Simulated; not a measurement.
# FH₃Se₃Si: single points with varied inputs, part 2 of 2

Gaussian basis; the settings change from run to run. Earlier steps stand in the parts before.

**7. PBE0-DH/ANO-RCC-VTZP**

Options: charge -1, multiplicity 2, the search for lower states set to off.

in.yaml

```yaml
crystal:
  periodic: [false, false, false]
  atoms:
    - {symbol: F, position_ang: [1.336710, -1.745420, -0.356038]}
    - {symbol: Si, position_ang: [0.467451, -0.457497, 0.006458]}
    - {symbol: Se, position_ang: [1.577597, 0.436512, 1.769074]}
    - {symbol: Se, position_ang: [0.432875, 0.717407, -1.933466]}
    - {symbol: Se, position_ang: [-1.611687, -0.966424, 0.723030]}
    - {symbol: H, position_ang: [0.658117, 1.581110, 1.814925]}
    - {symbol: H, position_ang: [-0.655558, 1.569751, -1.438856]}
    - {symbol: H, position_ang: [-2.113205, -1.192640, -0.640928]}
basis:
  gaussian: {orbitals: ANO-RCC-VTZP}
total_charge: -1
magnetization: {spin_polarized: true, initial_magnetization: 1}
hamiltonian: {xc: {name: PBE0-DH}}
scf: {lower_state_search: off}
output: {forces: true}
```

Run with:

```bash
$ dft run in.yaml --threads 4 --pin off --events-out ev --progress --plain --max-ram 11315MiB
```

Log, shortened:

```text
Functional definition: PBE0-DH
  name "PBE0-DH"
  cite "Brémond & Adamo, J. Chem. Phys. 135, 024106 (2011) doi:10.1063/1.3604569"
  cite "Perdew, Burke & Ernzerhof, Phys. Rev. Lett. 77, 3865 (1996) doi:10.1103/PhysRevLett.77.3865"
[...]
1557 factors; integrals over basis functions are off by at most 9.4e-4 eV
[...]
mean field -208986.65019217 eV, -7680.1177383230 hartree, gradient 8.0e-7 eV, S^2 0.750921; 0 other end points of the search recorded, 0 dependent functions left out
33 core orbitals not correlated: weight in the atoms' cores, before any rotation towards them, 1.000 or more for the frozen orbitals, at most 0.000 for the correlated occupied ones
reference -208986.65021996 eV, -7680.1177393441 hartree; 32, 31 occupied and 170, 171 virtual orbitals, 1557 factors
second order -35.32988365 eV of doubles, -0.00000000 eV of singles
[...]
Total energy: -208991.06645541 eV, -7680.2800330037 hartree
Relativity: scalar
Atom 0 at     1.336710    -1.745420    -0.356038 Å, force     0.097439    -0.353829    -0.062937 eV/Å
Atom 1 at     0.467451    -0.457497     0.006458 Å, force     0.043948     0.407976    -0.038047 eV/Å
Atom 2 at     1.577597     0.436512     1.769074 Å, force     0.138751    -0.465142    -0.261951 eV/Å
Atom 3 at     0.432875     0.717407    -1.933466 Å, force     0.467838    -0.583350     0.123928 eV/Å
Atom 4 at    -1.611687    -0.966424     0.723030 Å, force     0.197420     0.012197     0.159436 eV/Å
Atom 5 at     0.658117     1.581110     1.814925 Å, force    -0.368199     0.492076     0.025789 eV/Å
Atom 6 at    -0.655558     1.569751    -1.438856 Å, force    -0.521491     0.467129     0.262210 eV/Å
Atom 7 at    -2.113205    -1.192640    -0.640928 Å, force    -0.055706     0.022943    -0.208427 eV/Å
Dipole moment:     0.217573    -0.609680     0.047663 e Å
Checks for a lower state left out: starts, cluster_reference, orbital_swaps, neighbouring_geometries, increment
```

It took 85 s on 4 threads of Intel Xeon Platinum 8375C at 2.90GHz, shared host; peak memory 1.8 GiB.

Largest force 0.758 eV/Å, ⟨S²⟩ 0.751.

**8. BLYP/def2-SVP**

Set apart from the defaults: unrestricted orbitals, the search for lower states set to full.

Edit in.yaml of step 7 so:

```diff
@@ -12,7 +12,6 @@
 basis:
-  gaussian: {orbitals: ANO-RCC-VTZP}
-total_charge: -1
-magnetization: {spin_polarized: true, initial_magnetization: 1}
-hamiltonian: {xc: {name: PBE0-DH}}
-scf: {lower_state_search: off}
+  gaussian: {orbitals: def2-SVP}
+magnetization: {spin_polarized: true, initial_magnetization: 0}
+hamiltonian: {xc: {name: BLYP}}
+scf: {lower_state_search: full}
 output: {forces: true}
```

The command is unchanged.

Log, shortened:

```text
Functional definition: BLYP
  name "BLYP"
  cite "Becke, Phys. Rev. A 38, 3098 (1988) doi:10.1103/PhysRevA.38.3098"
  cite "Lee, Yang & Parr, Phys. Rev. B 37, 785 (1988) doi:10.1103/PhysRevB.37.785"
[...]
1556 factors; their error is unknown
[...]
mean field -206669.78530787 eV, -7594.9745242523 hartree, gradient 5.9e-5 eV, S^2 0.000000; 0 other end points of the search recorded, 0 dependent functions left out
[...]
reference -206669.78563244 eV, -7594.9745361801 hartree; 64, 64 occupied and 79, 79 virtual orbitals, 1556 factors
Total energy: -206669.78563244 eV, -7594.9745361801 hartree
Atom 0 at     1.336710    -1.745420    -0.356038 Å, force     0.943404    -1.397139    -0.389125 eV/Å
Atom 1 at     0.467451    -0.457497     0.006458 Å, force    -0.597066     0.899426     0.237085 eV/Å
Atom 2 at     1.577597     0.436512     1.769074 Å, force     0.574927    -0.062396     0.519727 eV/Å
Atom 3 at     0.432875     0.717407    -1.933466 Å, force     0.295645     0.120560    -0.740474 eV/Å
Atom 4 at    -1.611687    -0.966424     0.723030 Å, force    -0.473379    -0.108370     0.608156 eV/Å
Atom 5 at     0.658117     1.581110     1.814925 Å, force    -0.238649     0.355703     0.054530 eV/Å
Atom 6 at    -0.655558     1.569751    -1.438856 Å, force    -0.311103     0.276685     0.098616 eV/Å
Atom 7 at    -2.113205    -1.192640    -0.640928 Å, force    -0.193779    -0.084468    -0.388515 eV/Å
Dipole moment:    -0.285826     0.275302    -0.035083 e Å
```

It took 2.1 s on 4 threads of Intel Xeon Platinum 8375C at 2.90GHz, shared host.

Largest force 1.730 eV/Å, dipole 1.91 D, ⟨S²⟩ 0.000.

**9. B97/STO-3G**

Options: coordinates scaled by 0.96, a point charge of 0.50 e beside it.

in.yaml

```yaml
crystal:
  periodic: [false, false, false]
  atoms:
    - {symbol: F, position_ang: [1.283241, -1.675603, -0.341797]}
    - {symbol: Si, position_ang: [0.448753, -0.439198, 0.006200]}
    - {symbol: Se, position_ang: [1.514494, 0.419052, 1.698311]}
    - {symbol: Se, position_ang: [0.415560, 0.688711, -1.856127]}
    - {symbol: Se, position_ang: [-1.547219, -0.927767, 0.694109]}
    - {symbol: H, position_ang: [0.631792, 1.517866, 1.742328]}
    - {symbol: H, position_ang: [-0.629336, 1.506961, -1.381302]}
    - {symbol: H, position_ang: [-2.028677, -1.144934, -0.615291]}
basis:
  gaussian: {orbitals: STO-3G, point_charges: [{charge: 0.50, position_ang: [6.157, -0.949, -0.871]}]}
hamiltonian: {xc: {name: B97}}
output: {forces: true}
```

The command is unchanged.

Log, shortened:

```text
Functional definition: B97
  name "B97"
  cite "Becke, J. Chem. Phys. 107, 8554 (1997) doi:10.1063/1.475007"
[...]
      + integral(e_c_pw_opposite_spin*poly(b97_u_opposite, cos0, cos1, cos2))
761 factors; integrals over basis functions are off by at most 3.7e-5 eV
[...]
mean field -204375.92061553 eV, -7510.6765516460 hartree, gradient 4.1e-5 eV, S^2 0.000000; 0 other end points of the search recorded, 0 dependent functions left out
[...]
reference -204375.92062956 eV, -7510.6765521617 hartree; 64, 64 occupied and 7, 7 virtual orbitals, 761 factors
Total energy: -204375.92062956 eV, -7510.6765521617 hartree
Atom 0 at     1.283241    -1.675603    -0.341797 Å, force     2.759882    -4.540285    -1.226461 eV/Å
Atom 1 at     0.448753    -0.439198     0.006200 Å, force    -1.109179     1.829246     0.597216 eV/Å
Atom 2 at     1.514494     0.419052     1.698311 Å, force     2.157463     0.351648     2.000450 eV/Å
Atom 3 at     0.415560     0.688711    -1.856127 Å, force     0.860804     0.840838    -2.671504 eV/Å
Atom 4 at    -1.547219    -0.927767     0.694109 Å, force    -2.143956    -0.410919     2.047469 eV/Å
Atom 5 at     0.631792     1.517866     1.742328 Å, force    -0.800484     1.200212     0.261124 eV/Å
Atom 6 at    -0.629336     1.506961    -1.381302 Å, force    -1.087744     0.989834     0.283986 eV/Å
Atom 7 at    -2.028677    -1.144934    -0.615291 Å, force    -0.630160    -0.266186    -1.301515 eV/Å
Dipole moment:    -0.375113     0.171585    -0.166931 e Å
```

Run time: 1.8 s. Hardware: 4 threads of Intel Xeon Platinum 8375C at 2.90GHz, shared host.

Largest force 5.453 eV/Å, dipole 2.14 D.

**10. r2SCAN50/def2-mTZVP**

This run has unrestricted orbitals, atoms shaken by 0.15 Å.

in.yaml

```yaml
crystal:
  periodic: [false, false, false]
  atoms:
    - {symbol: F, position_ang: [1.157407, -1.837038, -0.339365]}
    - {symbol: Si, position_ang: [0.332372, -0.442716, -0.021066]}
    - {symbol: Se, position_ang: [1.557923, 0.596175, 1.676771]}
    - {symbol: Se, position_ang: [0.779340, 0.941564, -1.870244]}
    - {symbol: Se, position_ang: [-1.567045, -0.742961, 0.819586]}
    - {symbol: H, position_ang: [0.763782, 1.373836, 1.848549]}
    - {symbol: H, position_ang: [-0.483422, 1.650718, -1.500499]}
    - {symbol: H, position_ang: [-2.051674, -1.172545, -0.678824]}
basis:
  gaussian: {orbitals: def2-mTZVP}
magnetization: {spin_polarized: true, initial_magnetization: 0}
hamiltonian: {xc: {name: r2SCAN50}}
output: {forces: true}
```

The command is unchanged.

Log, shortened:

```text
Functional definition: r2SCAN50
  name "r2SCAN50"
  cite "Bursch, Neugebauer, Ehlert & Grimme, J. Chem. Phys. 156, 134105 (2022) doi:10.1063/5.0086040"
  cite "Furness, Kaplan, Ning, Perdew & Sun, J. Phys. Chem. Lett. 11, 8208 (2020) doi:10.1021/acs.jpclett.0c02405"
  cite "Furness, Kaplan, Ning, Perdew & Sun, J. Phys. Chem. Lett. 11, 9248 (2020) doi:10.1021/acs.jpclett.0c03077"
  parent r2scan
[...]
1416 factors; integrals over basis functions are off by at most 1.2e-3 eV
[...]
mean field -206689.23977309 eV, -7595.6894626625 hartree, gradient 1.7e-5 eV, S^2 0.000000; 0 other end points of the search recorded, 0 dependent functions left out
[...]
reference -206689.23978132 eV, -7595.6894629650 hartree; 64, 64 occupied and 94, 94 virtual orbitals, 1416 factors
Total energy: -206689.23978132 eV, -7595.6894629650 hartree
Atom 0 at     1.157407    -1.837038    -0.339365 Å, force    -1.190542     1.792407     0.319901 eV/Å
Atom 1 at     0.332372    -0.442716    -0.021066 Å, force     5.030165     0.070258    -0.940714 eV/Å
Atom 2 at     1.557923     0.596175     1.676771 Å, force    12.471506   -13.317664    -3.040800 eV/Å
Atom 3 at     0.779340     0.941564    -1.870244 Å, force    -1.450564    -0.696730     0.869288 eV/Å
Atom 4 at    -1.567045    -0.742961     0.819586 Å, force    -2.977310    -1.064841    -1.976305 eV/Å
Atom 5 at     0.763782     1.373836     1.848549 Å, force   -12.875264    12.724955     2.755238 eV/Å
Atom 6 at    -0.483422     1.650718    -1.500499 Å, force     0.586599    -0.089343    -0.345318 eV/Å
Atom 7 at    -2.051674    -1.172545    -0.678824 Å, force     0.405412     0.580958     2.358710 eV/Å
Dipole moment:    -0.703921     0.241772    -0.065062 e Å
```

It took 8 s on 4 threads of Intel Xeon Platinum 8375C at 2.90GHz, shared host; peak memory 0.81 GiB.

Largest force 18.497 eV/Å, dipole 3.59 D, ⟨S²⟩ 0.000.

**11. All runs side by side**

```
               level  charge  multiplicity              geometry  functions  energy (eV)     time
    PBE-QIDH/pcseg-2       0             1                shaken        235  -206637.869     58 s
      B97M-V/cc-pVTZ       0             1                scaled        235  -206655.587     45 s
   wB97X/aug-pcseg-2      -1             2  shaken, point charge        342  -206700.356  2.9 min
     wB97X-V/pcseg-2       0             1                shaken        235  -206679.868     11 s
   r2SCAN/def2-TZVPD       0             1                shaken        281  -206690.544      6 s
PBE0-DH/ANO-RCC-VTZP      -1             2               relaxed        235  -208991.066     85 s
       BLYP/def2-SVP       0             1               relaxed        143  -206669.786    2.1 s
          B97/STO-3G       0             1  scaled, point charge         71  -204375.921    1.8 s
 r2SCAN50/def2-mTZVP       0             1                shaken        158  -206689.240      8 s
```

**12. Results**

This closing draws on all 2 parts.

| quantity | value |
| --- | --- |
| runs | 9 |
| quickest | B97/STO-3G, 1.8 s |
| slowest | wB97X/aug-pcseg-2, 2.9 min |

In words: The runs differ in state or geometry as well as level, so their energies can't be set against each other. Run time spans a factor of 99, from B97/STO-3G to wB97X/aug-pcseg-2. The jobs differ in tasks and options as well as level. At the PBE0-D4/def2-TZVP geometry and in the same state, the sound runs without point charges leave forces up to 1.73 eV/Å (BLYP/def2-SVP), against 18.5 eV/Å where the atoms were moved.
